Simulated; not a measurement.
# MoPd (P-6m2): notebook

Aim: see how the results for MoPd move with the level of theory and the settings. Levels: r2SCANh, r2SCAN50. Tasks: single point.

Program: an electronic-structure code. These are calculated values, not measurements. Logs are shortened: lines on timing, memory, paths and dates and some standing lists are left out, and cuts for length are marked.

**1. Starting point**

The structure is hexagonal, space group P-6m2 (No. 187). The conventional cell has a = 2.794 Å, b = 2.794 Å, c = 4.566 Å, α = 90.00°, β = 90.00°, γ = 120.00°. Pd (site symmetry -6m2) is surrounded by 6 Pd at 2.79 Å and 6 Mo at 2.80 Å. Mo (site symmetry -6m2) is surrounded by 6 Mo at 2.79 Å and 6 Pd at 2.80 Å.

The cell comes from a database or a generator and needn't be the stable form of this composition.

**2. Single point, r2SCANh**

File input:

```
crystal:
  lattice:
    - [2.7938960766, 0.0, 0.0]
    - [-1.3969480383, 2.4195849779, 0.0]
    - [0.0, 0.0, 4.566371]
  atoms:
    - { symbol: Pd, position: [0.3333333333, 0.6666666667, 0.0] }
    - { symbol: Mo, position: [0.6666666667, 0.3333333333, 0.5] }
hamiltonian:
  xc: r2scanh
  pseudopotentials: { kind: paw }
kpoints:
  mp_grid: { grid: [6, 6, 3] }
scf:
  occupations: { method: fermi_dirac, width: 0.05 }
output:
  forces: true
  stress: true
  eigenvalues: true
```

Potentials or basis: built-in PAW.

The program printed:

```text
Warning: output.stress: scf.convergence.dr2_threshold = 1e-7 eV (the SCF's general default) is looser than the 2e-10 eV advised for a printed stress (1e-10 eV for each atom of the cell: 2). What an SCF threshold leaves in a stress goes as its square root, and in the free energy as the threshold itself, and one threshold admits the most on a small cell: of the crystals measured, under no hybrid functional and no lock of the moments, on runs that ended without the residual-converged pass, on stresses that held no estimate of that error, the worst erred by over 100 MPa in a component at 1e-7 eV an atom and by under 5 at 1e-10. Set scf.convergence.dr2_threshold to 2e-10 eV or tighter. The threshold is an SCF's pass mark: one that does not reach it within its budget of iterations ends unconverged, or closes short of it on a stop that the run arms, and scf.convergence.dr2_threshold's page says what that costs each kind of run
Warning: output.stress: scf.exx.energy_threshold = 1e-6 eV is looser than the 2e-8 eV advised for a stress under a hybrid functional (1e-8 eV for each atom of the cell: 2). Every SCF of the exchange loop can meet its threshold on dr2 while the loop round them stops early: no threshold on dr2 bounds what that leaves in the stress. Set scf.exx.energy_threshold to 2e-8 eV or tighter. The threshold is the loop's pass mark: a loop that does not reach it within its budget of cycles ends unconverged, and scf.exx.energy_threshold's page has the law
GPUs: using 1 of 1 available (devices: 1).
Engine: dft, x86_64-unknown-linux-gnu
Pseudopotentials: kind: paw
Pseudopotential: Pd, paw, valence charge 18, recommended cutoff 500 eV (meta_gga), Pd.paw
Pseudopotential: Mo, paw, valence charge 14, recommended cutoff 500 eV (meta_gga), Mo.paw
Functional definition: r2SCANh
  parameter a = 0.1
  parameter k0 = 0.174
  parameter k1 = 0.065
  parameter a1 = 4.9479
  exchange = (1 - a)*r2scan_x(k0 = k0, k1 = k1, a1 = a1) + a*exact_x
  correlation = r2scan_c
device memory: the entry about to start is reckoned to put 0.6 GiB on a device that reports 74.2 GiB free (of which the cap on the GPU budget leaves the run 18.0 GiB)
GPU FFT provider: cuFFT
GPU libraries: cuBLAS 13.8.2, cuFFT 12.4.0, cuSOLVER 12.3.4
Crystal: 2 atoms, lattice volume = 30.869 Å³
Basis set: ecut = 500 eV, 785 PW (Γ), exchange–correlation on 96×96×144 points (64 copies of the dense FFT grid, shifted against one another)
Bands: 20, of which v1, the nominal top of the filled ones, is band 16 counted from 1 (15 counted from 0)
Symmetry: 12 space group operations
Space group: P-6m2 (ITA 187), of the structure as read, at distance tolerance 3.1e-5 Å
k-points: 14 of 108 (time reversal used)
Non-local potential: Pd, projectors of the file, l = 0: 2, l = 1: 2, l = 2: 2, l = 3: 1
Non-local potential: Mo, projectors of the file, l = 0: 3, l = 1: 2, l = 2: 2, l = 3: 1
PAW form: soft (Blöchl's): semilocal exchange-correlation on the pseudo side does not see the compensation charge
PAW frozen core: Pd, regenerated for the run's functional, and the local potential with it (the file was generated under x = pbe(κ = 0.804, μ = 0.2195149727645171), c = pbe(β = 0.06672455060314922))
PAW frozen core: Mo, regenerated for the run's functional, and the local potential with it (the file was generated under x = pbe(κ = 0.804, μ = 0.2195149727645171), c = pbe(β = 0.06672455060314922))
PAW one-centre angular grid: Pd, 590 points (default); XC on 160 Gauss nodes
PAW one-centre angular grid: Mo, 590 points (default); XC on 160 Gauss nodes
Initial density: superposition of atomic densities (neutral atoms: chi_scale 0, normalization atom), corrected by the library's trained network
Initial wavefunctions: pseudopotential atomic-orbital guess
GPU buffer pool allocated for 20736 grid points (all kernels)
GPU transforms: local potential and band sums: pruned to the plane-wave sphere, on 24×24×36
Functional: x = r2scan, c = r2scan; τ floored in thin density (d = 2e-4 eV/Å³), warm-up for x = 0.9 r2scan + 0.1 exact, c = r2scan; τ floored in thin density (d = 2e-4 eV/Å³)
SCF iter   1: F=—  HF=-11953.101745 eV  |F-HF|=—  |Δ(HF+E_count)|=         —  Δρ=2.09e-2  dr2=2.39e-1  dr2_τ=3.33e-2  ethr=1.77e-3  ⟨swp⟩=6.5  Hψ=1093  notcnv=0
preconditioner: auto → none  [metal: Δε(μ)=0.050 eV  Ē_g=6.215 eV  σ=0.050 eV  W_gap=0.24  n_scr=8 (ndim 8)  ℏωp=26.7 eV  f_vac=0.000  D(μ)=3.81/eV (n_scr^D=54)  sad-step TF]
SCF iter   2: F=—  HF=-11953.110774 eV  |F-HF|=—  |Δ(HF+E_count)|=   9.03e-3  Δρ=1.23e-2  dr2=3.15e-2  dr2_τ=1.04e-2  ethr=7.47e-4  ⟨swp⟩=2.9  Hψ=585  notcnv=0
iter 3 solved again at ethr=6.75e-6 eV; its pass at ethr=9.85e-5 eV (dr2=2.16e-3 eV) is discarded
SCF iter   3: F=—  HF=-11953.109023 eV  |F-HF|=—  |Δ(HF+E_count)|=   1.75e-3  Δρ=4.36e-3  dr2=2.15e-3  dr2_τ=2.82e-4  ethr=6.75e-6  ⟨swp⟩=2.0  Hψ=1157  notcnv=0
SCF iter   4: F=—  HF=-11953.109955 eV  |F-HF|=—  |Δ(HF+E_count)|=   9.32e-4  Δρ=1.73e-3  dr2=5.88e-4  dr2_τ=5.24e-5  ethr=6.71e-6  ⟨swp⟩=2.1  Hψ=513  notcnv=0
[... 213 lines left out ...]
Frozen-core exchange: fock
SCF iter   1: F=—  HF=-11952.008861 eV  |F-HF|=—  |Δ(HF+E_count)|=         —  Δρ=5.59e-6  dr2=1.60e-8  dr2_τ=1.62e-9  ethr=2.91e-9  ⟨swp⟩=3.1  Hψ=619  notcnv=0
preconditioner: auto → none  [metal: Δε(μ)=0.099 eV  Ē_g=6.770 eV  σ=0.050 eV  W_gap=0.38  n_scr=8 (ndim 8)  ℏωp=26.7 eV  f_vac=0.000  D(μ)=2.10/eV (n_scr^D=22)]
SCF iter   2: F=—  HF=-11952.008861 eV  |F-HF|=—  |Δ(HF+E_count)|=   1.23e-8  Δρ=9.61e-6  dr2=5.69e-8  dr2_τ=3.46e-9  ethr=4.23e-11  ⟨swp⟩=3.3  Hψ=668  notcnv=0
SCF iter   3: F=—  HF=-11952.008861 eV  |F-HF|=—  |Δ(HF+E_count)|=   6.56e-9  Δρ=2.72e-6  dr2=4.53e-9  dr2_τ=2.50e-10  ethr=4.23e-11  ⟨swp⟩=3.0  Hψ=618  notcnv=0
SCF iter   4: F=—  HF=-11952.008861 eV  |F-HF|=—  |Δ(HF+E_count)|=   4.78e-9  Δρ=2.67e-6  dr2=2.47e-9  dr2_τ=1.53e-10  ethr=1.01e-11  ⟨swp⟩=3.0  Hψ=577  notcnv=0
SCF iter   5: F=—  HF=-11952.008861 eV  |F-HF|=—  |Δ(HF+E_count)|=   1.83e-9  Δρ=1.47e-6  dr2=4.58e-10  dr2_τ=6.93e-11  ethr=6.50e-12  ⟨swp⟩=3.1  Hψ=699  notcnv=0
SCF iter   6: F=-11952.008861 eV  HF=-11952.008861 eV  |F-HF|=2.91e-11  |Δ(HF+E_count)|=  5.35e-10  Δρ=4.27e-7  dr2=5.80e-11  dr2_τ=4.53e-12  ethr=1.24e-12  ⟨swp⟩=3.5  Hψ=650  notcnv=0
SCF 10 converged in 6 iterations: F = -11952.008861 eV  dr2 = 5.80e-11
  Residual-converged pass: ⟨swp⟩=3.0  Hψ=605  notcnv=0  max |occ|·‖R‖ = 2.4e-7 eV (tolerance 2.6e-7 eV)  dr2=5.89e-11  dr2_τ=4.61e-12  dr2_onsite=2.12e-12  max |Δocc| = 7.1e-14
hybrid outer 3: dexx = +8.543e-8 eV, tail = inf eV, Δε = 5.00e-4 eV (about 3.06e-4 eV left of the loop's levels), ΔF = 9.25e-18 eV/Å (tail inf)
GPU FFT provider: cuFFT
GPU libraries: cuBLAS 13.8.2, cuFFT 12.4.0, cuSOLVER 12.3.4
GPU buffer pool allocated for 20736 grid points (all kernels)
GPU transforms: local potential and band sums: pruned to the plane-wave sphere, on 24×24×36
Exchange kernel: α = 0.1000, full range, Wigner–Seitz truncation, v(0) = 7673.9260 eV·Å³, q-mesh 6×6×3, nearest image of the exchange supercell L = 13.70 Å, pair-density grid 15×15×24, without the augmentation charges, whose exchange is taken in its separable form by FFT convolution over the k-point mesh (sized by the pseudopotential files, 18×18×36 at the most), smooth part of the exact exchange by density-matrix convolution in up to 1.88 GiB of GPU memory as planned if the GPU has room (build and FFT work areas not counted)
Frozen-core exchange: fock
SCF iter   1: F=—  HF=-11952.008861 eV  |F-HF|=—  |Δ(HF+E_count)|=         —  Δρ=5.84e-7  dr2=6.25e-11  dr2_τ=4.81e-12  ethr=4.61e-12  ⟨swp⟩=3.6  Hψ=629  notcnv=0
SCF iter   2: F=—  HF=-11952.008861 eV  |F-HF|=—  |Δ(HF+E_count)|=  4.18e-11  Δρ=6.43e-7  dr2=2.06e-10  dr2_τ=1.07e-11  ethr=1.00e-12  ⟨swp⟩=2.4  Hψ=514  notcnv=0
SCF iter   3: F=-11952.008861 eV  HF=-11952.008861 eV  |F-HF|=6.91e-11  |Δ(HF+E_count)|=  7.28e-12  Δρ=4.76e-7  dr2=8.85e-11  dr2_τ=5.00e-12  ethr=1.00e-12  ⟨swp⟩=2.9  Hψ=527  notcnv=0
SCF 11 converged in 3 iterations: F = -11952.008861 eV  dr2 = 8.85e-11
  Residual-converged pass: ⟨swp⟩=3.0  Hψ=592  notcnv=0  max |occ|·‖R‖ = 2.5e-7 eV (tolerance 2.6e-7 eV)  dr2=9.22e-11  dr2_τ=5.37e-12  dr2_onsite=2.42e-12  max |Δocc| = 2.8e-13
hybrid outer 4: dexx = +5.619e-11 eV, tail = 3.04e-9 eV, Δε = 9.48e-6 eV (about 3.22e-4 eV left of the loop's levels), ΔF = 9.25e-18 eV/Å (tail 6.57e-18)
exact exchange: an outer loop of this run ended on a state whose frontier levels can be filled otherwise, and a further loop was made from that state with electrons moved between them. It converged no lower than the two loops' stops tell apart, in 46 SCF iterations, so its state is not used
hybrid SCF converged: 4 outer / 56 inner (+10 warm-up), last move |dexx| = 1.83e-11 eV, tail = 5.18e-10 eV
Stability not checked: this state was not tested for a lower state beside it, because the functional holds exact exchange (a hybrid, or Hartree-Fock), whose exchange loop this test does not read (fock_operator; see scf.lower_state_search)
Free energy (F): -11952.008861 eV
Frozen-core exchange: fock
Harris-Foulkes:  -11952.008861 eV  (|F-HF|=0.00e0)
Internal energy: -11951.992451 eV  (E = F + TS)
E sigma→0 (E₀):  -11952.000656 eV
Entropy (-TS):   -0.016410 eV (-8.205 meV/atom)
Fermi energy:    20.079617 eV
--- Per-component energies (eV) ---
  E_band       = -266.299668
  E_kinetic    = 952.716526
  E_local      = -2666.711762  (includes V_loc(G=0)·N_el)
  E_nonlocal   = 357.352497
  E_hartree    = 1032.370259
  E_xc         = -308.147727
  E_vxc        = -442.475007  (∫ρ·V_xc dr)
  E_exx        = -50.060224  (= α·E_x^exact, valence–valence)
  E_paw        = -6966.995074  (= ΣΔE_a)
  E_vpaw       = -461.904518  (= ΣTr[D̂ρ^β])
  E_aug_tail   = 0.000113  (compensation charges beyond the density's cutoff)
  E_vtau       = 30.102429  (kinetic-family band-sum trace: ∫τ·v_τ [+ j·A + Jᵃ·Aᵃ] dr)
  E_ewald      = -4301.544350
  E_core_change = -0.972710  (= ΣΔE_core)
  E_smearing   = -0.016410  (= −TS)
  E_closure    = 0.000000  (closes the sum)
  Σ components = -11952.008861   (vs F -11952.008861, Δ=0.00e0)
--- Forces (eV/Å), atoms counted from 1 ---
  atom   1  Pd     0.00000000    -0.00000000     0.00000000
  atom   2  Mo     0.00000000    -0.00000000     0.00000000
  max |Σ_I F_I| component: 6.94e-17 eV/Å
--- Stress (GPa, compression-positive) ---
       -8.435490       0.000000       0.000000
        0.000000      -8.435490       0.000000
        0.000000       0.000000      -6.162091
  P = ⅓ Tr σ = -7.6777 GPa (-76.777 kbar)
--- Band table (eV; the first three rows and the last of 14) ---
  k-point 0: bands = ["-68.9541", "-44.5290", "-33.5203", "-33.1617", "-33.1617", "-17.4809", "-16.6188", "-16.6188", "11.9258", "13.8032", "16.2303", "16.2303", "17.2143", "17.3454", "17.3454", "19.4507", "19.4507", "20.9238", "22.8970", "22.8970"]
  k-point 1: bands = ["-68.9542", "-44.5304", "-33.5140", "-33.1619", "-33.1619", "-17.5016", "-16.6191", "-16.6191", "12.9804", "14.0182", "16.1475", "16.1475", "16.5118", "17.1999", "17.1999", "18.6224", "19.8458", "19.8458", "22.8886", "22.8886"]
  k-point 2: bands = ["-68.9460", "-44.4809", "-33.5098", "-33.2369", "-33.1810", "-17.4352", "-16.9411", "-16.6908", "12.8818", "14.3768", "15.8402", "16.4357", "16.7933", "17.1006", "17.7303", "19.0070", "19.2711", "20.6480", "22.8702", "25.5076"]
  k-point 13: bands = ["-68.9170", "-44.3093", "-33.4740", "-33.3750", "-33.3710", "-17.4815", "-17.4798", "-17.2697", "15.0056", "15.0115", "15.2567", "15.8495", "16.0263", "18.3365", "18.9122", "19.6806", "20.6088", "22.3443", "27.3265", "28.7858"]
```

Wall time 79 s (1 × NVIDIA H100 80GB HBM3 with 2 threads of AMD EPYC 7R13 (Zen 3), shared host); peak memory 2 GiB.

Results:

| Quantity | Value |
| --- | --- |
| Free energy | -11952.0089 eV |
| Pressure | -7.7 GPa |
| Band gap on the k mesh | none (metal or under the smearing width) |

Levels at points of the mesh, in eV from the Fermi level:
```tsv
k point	band 12	band 13	band 14	band 15	band 16	band 17	band 18	band 19	band 20
(0.00, 0.00, 0.00)	-3.85	-2.87	-2.73	-2.73	-0.63	-0.63	0.84	2.82	2.82
(0.00, -0.50, 0.00)	-3.65	-2.67	-2.29	-1.18	-1.11	2.66	3.44	4.74	7.03
```

Caveat: the k mesh is coarse (spacing up to 0.46 Å⁻¹), so the values aren't converged, least of all with exact exchange; the PAW data sets come from PBE, with cores solved anew for the run's functional, which leaves a small shift of forces and pressure; the thresholds are loose for stress.

**3. Single point, r2SCAN50**

input, as its differences from that of step 2:

```diff
@@ -9,3 +9,3 @@
 hamiltonian:
-  xc: r2scanh
+  xc: r2scan50
   pseudopotentials: { kind: paw }
```

Potentials or basis: built-in PAW.

Wall time 25 s (1 × NVIDIA H100 80GB HBM3 with 2 threads of AMD EPYC 7R13 (Zen 3), shared host); peak memory 1.9 GiB.

It converged, with:

- Free energy: -11947.9343 eV
- Pressure: -15.5 GPa
- Band gap on the k mesh: none (metal or under the smearing width)

Stress tensor (GPa, compression positive):
```
-15.84   0.00   0.00
  0.00 -15.84   0.00
  0.00   0.00 -14.68
```

Levels at points of the mesh, in eV from the Fermi level:
| k point | band 13 | band 14 | band 15 | band 16 | band 17 | band 18 | band 19 | band 20 |
| --- | --- | --- | --- | --- | --- | --- | --- | --- |
| (0.00, 0.00, 0.00) | -4.77 | -4.77 | -4.57 | -1.60 | -1.60 | 0.58 | 3.97 | 3.97 |
| (0.00, -0.50, 0.00) | -4.45 | -3.82 | -3.02 | -1.80 | 3.82 | 4.27 | 5.86 | 8.46 |

Caveat: the k mesh is coarse (spacing up to 0.46 Å⁻¹), so the values aren't converged, least of all with exact exchange; so large a pressure means that the cell lies far from this level's equilibrium, or that cutoff or potentials fall short; the pressure holds a Pulay correction of +0.4 GPa for the finite cutoff; the PAW data sets come from PBE, with cores solved anew for the run's functional, which leaves a small shift of forces and pressure; the thresholds are loose for stress.
